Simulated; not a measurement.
# GeH4+ (doublet): one geometry, many settings at distance Ge1–H3 = 1.735 Å

Aim: run GeH4+ (doublet) at one geometry under a spread of methods and options, and see what each costs and gives.

The runs use an electronic-structure code, Gaussian basis; the settings change from run to run.

18 further runs of the same task are left out: 14 that didn't finish, 4 set aside as unsound or not needed.

### 1 The system

The geometry derives from a PBE0/def2-TZVP stationary point (not a proven minimum). One bond is set to the value named and the two fragments are kept rigid. No spin-orbit coupling is included. The filled d shell of Ge may be among the frozen orbitals whatever the setting's name suggests; the logs give the count.

5 atoms, charge 1, spin multiplicity 2.

Atoms are counted from 1 here; the program's logs count them from 0.

Bond lengths: Ge1–H2 1.565 Å, Ge1–H3 1.735 Å, Ge1–H4 1.565 Å, Ge1–H5 1.565 Å. Angles: H2–Ge1–H3 97.5°, H2–Ge1–H4 97.5°, H2–Ge1–H5 137.7°, H3–Ge1–H4 137.7°, H3–Ge1–H5 97.5°, H4–Ge1–H5 97.5°.

### 2 CASCI(5,4)/6-31G

in.yaml

```yaml
crystal:
  periodic: [false, false, false]
  atoms:
    - {symbol: Ge, position_ang: [0.000812, 0.001467, -0.001471]}
    - {symbol: H, position_ang: [0.562115, 1.035392, 1.031121]}
    - {symbol: H, position_ang: [-0.630813, -1.139822, 1.142528]}
    - {symbol: H, position_ang: [-0.558412, 1.032284, -1.038288]}
    - {symbol: H, position_ang: [0.568595, -1.033586, -1.029378]}
basis:
  gaussian: {orbitals: 6-31G}
total_charge: 1
magnetization: {spin_polarized: false, initial_magnetization: 1}
correlation: {active_space: {window: {electrons: 5, orbitals: 4}, fixed_orbitals: true, states: [{multiplicity: 2, weights: [1, 0.5, 1, 0.5]}]}}
output: {forces: true}
```

Command:

```bash
> dft run in.yaml --threads 1 --pin off --events-out ev --progress --plain --max-ram 2393MiB
```

Output:

```text
Functional definition: HF
  name "HF"
  cite "Fock, Z. Phys. 61, 126 (1930) doi:10.1007/BF01340294"
  parent pbe
  exchange = exact_x
  correlation = 0
660 factors; integrals over basis functions are off by at most 8.2e-8 eV
mean field evaluation 1: about -56514.7389 eV, gradient 7.0e0 eV
mean field evaluation 2: about -56514.7655 eV, gradient 7.0e0 eV
mean field evaluation 4: about -56515.0413 eV, gradient 8.1e-1 eV
mean field evaluation 8: about -56515.0637 eV, gradient 2.8e-1 eV
mean field evaluation 16: about -56515.0872 eV, gradient 2.5e-6 eV
mean field evaluation 32: about -56515.0864 eV, gradient 2.4e-1 eV
mean field -56515.08719323 eV, -2076.8911470491 hartree, gradient 2.5e-6 eV, S^2 0.750000; 2 other end points of the search recorded, 0 dependent functions left out
reference -56515.08719323 eV, -2076.8911470491 hartree; 18, 17 occupied and 19, 20 virtual orbitals, 660 factors
state -56515.26236288 eV, -2076.8975844151 hartree
state -56512.89584533 eV, -2076.8106164991 hartree
state -56511.93751736 eV, -2076.7753985960 hartree
state -56508.73016948 eV, -2076.6575307353 hartree
the calculation of the forces begins
Total energy: -56512.67096255 eV, -2076.8023522095 hartree
Atom 0 at     0.000812     0.001467    -0.001471 Å, force    -4.285181    -3.648063     3.649597 eV/Å
Atom 1 at     0.562115     1.035392     1.031121 Å, force     0.766957     0.808598     0.028885 eV/Å
Atom 2 at    -0.630813    -1.139822     1.142528 Å, force     1.912113     2.153975    -2.156825 eV/Å
Atom 3 at    -0.558412     1.032284    -1.038288 Å, force     0.836528     0.715278    -0.715590 eV/Å
Atom 4 at     0.568595    -1.033586    -1.029378 Å, force     0.769583    -0.029789    -0.806067 eV/Å
Dipole moment:     0.260354     0.162854    -0.162705 e Å
```

Run time: 0.99 s. Hardware: 1 thread of Arm Neoverse V2, shared host.

From the report: 12 determinants; active occupations (of the averaged states) 1.77, 1.66, 1.37, 0.20.

### 3 CCSDT/STO-3G

Edit in.yaml of step 2 so:

```diff
@@ -9,6 +9,7 @@
 basis:
-  gaussian: {orbitals: 6-31G}
+  gaussian: {orbitals: STO-3G}
 total_charge: 1
 magnetization: {spin_polarized: false, initial_magnetization: 1}
-correlation: {active_space: {window: {electrons: 5, orbitals: 4}, fixed_orbitals: true, states: [{multiplicity: 2, weights: [1, 0.5, 1, 0.5]}]}}
-output: {forces: true}
+hamiltonian: {xc: {name: B3LYP}}
+correlation: {method: ccsdt, electrons: outside_noble_gas}
+scf: {lower_state_search: light}
```

Same command.

Output (excerpt; [...] marks lines left out):

```text
Functional definition: B3LYP
  name "B3LYP"
  cite "Stephens, Devlin, Chabalowski & Frisch, J. Phys. Chem. 98, 11623 (1994) doi:10.1021/j100096a001"
  cite "Becke, Phys. Rev. A 38, 3098 (1988) doi:10.1103/PhysRevA.38.3098"
  cite "Lee, Yang & Parr, Phys. Rev. B 37, 785 (1988) doi:10.1103/PhysRevB.37.785"
  cite "Vosko, Wilk & Nusair, Can. J. Phys. 58, 1200 (1980) doi:10.1139/p80-159"
[...]
276 factors; integrals over basis functions are off by at most 3.3e-8 eV
[...]
mean field -55921.20029023 eV, -2055.0662059150 hartree, gradient 7.0e-6 eV, S^2 0.750000; 2 other end points of the search recorded, 0 dependent functions left out
[...]
14 core orbitals not correlated: weight in the atoms' cores, before any rotation towards them, 0.779 or more for the frozen orbitals, at most 0.013 for the correlated occupied ones
reference -55882.63490149 eV, -2053.6489540194 hartree; 4, 3 occupied and 4, 5 virtual orbitals, 276 factors
second order -1.20284655 eV of doubles, -0.05518292 eV of singles
cycle   1  -1.70673752 eV  change   -4.5e-1 eV  update   6.9e-2
[...]
cycle  14  -2.05342050 eV  change    5.2e-7 eV  update   5.5e-7
Total energy: -55884.68832200 eV, -2053.7244158311 hartree
```

It took 1.2 s on 1 thread of Arm Neoverse V2, shared host.

From the report: correlation -2.0534 eV; T1 0.018; largest double amplitude 0.10. The orbitals are Kohn-Sham ones, so correlation energy and T1 don't compare with those on Hartree-Fock orbitals.

### 4 CASSCF(5,4)/6-31G

Edit in.yaml of step 3 so:

```diff
@@ -9,7 +9,7 @@
 basis:
-  gaussian: {orbitals: STO-3G}
+  gaussian: {orbitals: 6-31G}
 total_charge: 1
 magnetization: {spin_polarized: false, initial_magnetization: 1}
-hamiltonian: {xc: {name: B3LYP}}
-correlation: {method: ccsdt, electrons: outside_noble_gas}
+hamiltonian: {pseudopotentials: {relativity: scalar}}
+correlation: {active_space: {window: {electrons: 5, orbitals: 4}}}
 scf: {lower_state_search: light}
```

The command is unchanged.

Output:

```text
Functional definition: HF
  name "HF"
  cite "Fock, Z. Phys. 61, 126 (1930) doi:10.1007/BF01340294"
  parent pbe
  exchange = exact_x
  correlation = 0
381 factors; integrals over basis functions are off by at most 3.8e-4 eV
mean field evaluation 1: about -56987.4311 eV, gradient 8.5e0 eV
mean field evaluation 2: about -56987.4539 eV, gradient 8.5e0 eV
mean field evaluation 4: about -56987.7238 eV, gradient 1.2e0 eV
mean field evaluation 8: about -56987.7506 eV, gradient 2.8e-1 eV
mean field evaluation 16: about -56987.7742 eV, gradient 1.1e-6 eV
mean field evaluation 32: about -56987.7732 eV, gradient 2.7e-1 eV
mean field -56987.77415555 eV, -2094.2620725159 hartree, gradient 1.1e-6 eV, S^2 0.750000; 2 other end points of the search recorded, 0 dependent functions left out
reference -56987.77415555 eV, -2094.2620725159 hartree; 18, 17 occupied and 19, 20 virtual orbitals, 381 factors
state -56988.37102807 eV, -2094.2840071763 hartree
Total energy: -56988.37102807 eV, -2094.2840071763 hartree
Relativity: scalar
```

Wall time 2 s (1 thread of Arm Neoverse V2, shared host).

From the report: 24 determinants; active occupations 2.00, 1.96, 1.00, 0.04.

### 5 CASSCF(3,6)/6-31G

Edit in.yaml of step 4 so:

```diff
@@ -9,7 +9,7 @@
 basis:
-  gaussian: {orbitals: 6-31G}
+  gaussian: {orbitals: 6-31G, fitting: {mean_field: def2-universal-jkfit}}
 total_charge: 1
 magnetization: {spin_polarized: false, initial_magnetization: 1}
-hamiltonian: {pseudopotentials: {relativity: scalar}}
-correlation: {active_space: {window: {electrons: 5, orbitals: 4}}}
-scf: {lower_state_search: light}
+hamiltonian: {pseudopotentials: {relativity: none}}
+correlation: {active_space: {window: {electrons: 3, orbitals: 6}}}
+output: {forces: true}
```

The command is unchanged.

Output (excerpt; [...] marks lines left out):

```text
Functional definition: HF
  name "HF"
  cite "Fock, Z. Phys. 61, 126 (1930) doi:10.1007/BF01340294"
  parent pbe
[...]
338 factors; integrals over basis functions are off by at most 1.3e-1 eV
[...]
mean field -56515.08465365 eV, -2076.8910537213 hartree, gradient 8.0e-6 eV, S^2 0.750000; 2 other end points of the search recorded, 0 dependent functions left out
reference -56515.08465365 eV, -2076.8910537213 hartree; 18, 17 occupied and 19, 20 virtual orbitals, 338 factors
state -56515.95179771 eV, -2076.9229206780 hartree
[...]
Total energy: -56515.95179771 eV, -2076.9229206780 hartree
Atom 0 at     0.000812     0.001467    -0.001471 Å, force     0.528629    -0.089839     0.091871 eV/Å
Atom 1 at     0.562115     1.035392     1.031121 Å, force    -0.231511    -0.498233     0.018828 eV/Å
Atom 2 at    -0.630813    -1.139822     1.142528 Å, force     0.272548     0.386706    -0.387441 eV/Å
Atom 3 at    -0.558412     1.032284    -1.038288 Å, force    -0.336648     0.218878    -0.220837 eV/Å
Atom 4 at     0.568595    -1.033586    -1.029378 Å, force    -0.233017    -0.017512     0.497579 eV/Å
Dipole moment:    -0.045743    -0.075460     0.075627 e Å
```

Run time: 2.7 s. Hardware: 1 thread of Arm Neoverse V2, shared host.

From the report: 90 determinants; active occupations 1.93, 1.01, 0.04, 0.02, 0.00, 0.00.

### 6 CCSD(T) on UHF/cc-pVDZ

in.yaml

```yaml
crystal:
  periodic: [false, false, false]
  atoms:
    - {symbol: Ge, position_ang: [0.000812, 0.001467, -0.001471]}
    - {symbol: H, position_ang: [0.562115, 1.035392, 1.031121]}
    - {symbol: H, position_ang: [-0.630813, -1.139822, 1.142528]}
    - {symbol: H, position_ang: [-0.558412, 1.032284, -1.038288]}
    - {symbol: H, position_ang: [0.568595, -1.033586, -1.029378]}
basis:
  gaussian: {orbitals: cc-pVDZ}
total_charge: 1
magnetization: {spin_polarized: true, initial_magnetization: 1}
correlation: {method: ccsd_t, electrons: all}
```

The command is unchanged.

Output (excerpt; [...] marks lines left out):

```text
Functional definition: HF
  name "HF"
  cite "Fock, Z. Phys. 61, 126 (1930) doi:10.1007/BF01340294"
  parent pbe
[...]
498 factors; integrals over basis functions are off by at most 9.3e-4 eV
[...]
mean field -56524.25248392 eV, -2077.2279652698 hartree, gradient 2.2e-6 eV, S^2 0.803228; 6 other end points of the search recorded, 0 dependent functions left out
determinant -56524.25248392 eV, -2077.2279652698 hartree, with singles and doubles -56528.51186823 eV, -2077.3844947559 hartree
determinant -56522.64105297 eV, -2077.1687462746 hartree, with singles and doubles -56526.77113453 eV, -2077.3205239722 hartree
determinant -56522.16261079 eV, -2077.1511638488 hartree, with singles and doubles -56526.36855766 eV, -2077.3057295454 hartree
reference -56524.25248392 eV, -2077.2279652698 hartree; 18, 17 occupied and 29, 30 virtual orbitals, 498 factors
second order -3.37643628 eV of doubles, -0.00000000 eV of singles
cycle   1  -4.25922134 eV  change    1.6e-4 eV  update   5.0e-3
[...]
cycle   9  -4.26658844 eV  change    1.5e-5 eV  update   9.7e-6
perturbative correction -0.14166574 eV, -0.0052061199 hartree
Total energy: -56528.66073810 eV, -2077.3899656228 hartree
```

Wall time 8 s (1 thread of Arm Neoverse V2, shared host).

From the report: ⟨S²⟩ of the determinant 0.803 (pure doublet: 0.75); correlation -4.4083 eV; T1 0.026; largest double amplitude 0.08.

### 7 NEVPT2(5,8)/6-31G

Edit in.yaml of step 6 so:

```diff
@@ -9,5 +9,5 @@
 basis:
-  gaussian: {orbitals: cc-pVDZ}
+  gaussian: {orbitals: 6-31G}
 total_charge: 1
-magnetization: {spin_polarized: true, initial_magnetization: 1}
-correlation: {method: ccsd_t, electrons: all}
+magnetization: {spin_polarized: false, initial_magnetization: 1}
+correlation: {method: sc_nevpt2, electrons: outside_noble_gas, active_space: {window: {electrons: 5, orbitals: 8}}}
```

Launched as before.

Output (excerpt; [...] marks lines left out):

```text
Functional definition: HF
  name "HF"
  cite "Fock, Z. Phys. 61, 126 (1930) doi:10.1007/BF01340294"
  parent pbe
[...]
378 factors; integrals over basis functions are off by at most 3.8e-4 eV
[...]
mean field -56515.08681899 eV, -2076.8911332961 hartree, gradient 4.1e-6 eV, S^2 0.750000; 2 other end points of the search recorded, 0 dependent functions left out
reference -56515.08681899 eV, -2076.8911332961 hartree; 18, 17 occupied and 19, 20 virtual orbitals, 378 factors
state -56516.64020717 eV, -2076.9482192587 hartree
state -56516.64020717 eV, -2076.9482192587 hartree; corrected -56517.37730067 eV, -2076.9753069454 hartree
state -56516.63329305 eV, -2076.9479651697 hartree
state -56516.63329305 eV, -2076.9479651697 hartree; corrected -56517.38904247 eV, -2076.9757384485 hartree
state -56516.63329305 eV, -2076.9479651697 hartree; corrected -56517.38904247 eV, -2076.9757384485 hartree
WARN: the results are in doubt because another end's mean lies 0.007 eV lower, and its corrected mean 0.012 eV higher
Total energy: -56517.38904247 eV, -2076.9757384485 hartree
In doubt: another end's mean lies 0.007 eV lower, and its corrected mean 0.012 eV higher
```

It took 8.5 s on 1 thread of Arm Neoverse V2, shared host.

From the report: 776 determinants; active occupations 1.95, 1.94, 1.01, 0.05, 0.02, 0.02, 0.00, 0.00. Mind the lines of doubt at the end of the log.

### 8 All runs side by side

Where basis and cores are those of an earlier FCI/6-31G run (-56517.7182 eV), and the state is the same kind, the miss against it is given. † marks a result that the program doubts.

```csv
level,correlated,functions,energy (eV),from FCI (meV),time
"CASCI(5,4)/6-31G (mean of several states)",,37,-56512.6710,,0.99 s
CCSDT/STO-3G (on B3LYP orbitals),outside noble gas,22,-55884.6883,,1.2 s
"CASSCF(5,4)/6-31G (relativity set)",,37,-56988.3710,,2 s
"CASSCF(3,6)/6-31G",,37,-56515.9518,,2.7 s
CCSD(T) on UHF/cc-pVDZ,all,47,-56528.6607,,8 s
"NEVPT2(5,8)/6-31G †",outside noble gas,37,-56517.3890,329.1,8.5 s
```

### 9 Results

```
quantity                                              value
    runs                                                  6
quickest  CASCI(5,4)/6-31G (mean of several states), 0.99 s
 slowest                         NEVPT2(5,8)/6-31G †, 8.5 s
```

**Reading.** Total energies in different bases, with other cores or another treatment of relativity can't be set against each other. NEVPT2(5,8)/6-31G † took 9 times as long as CASCI(5,4)/6-31G (mean of several states); the jobs differ in more than the method.
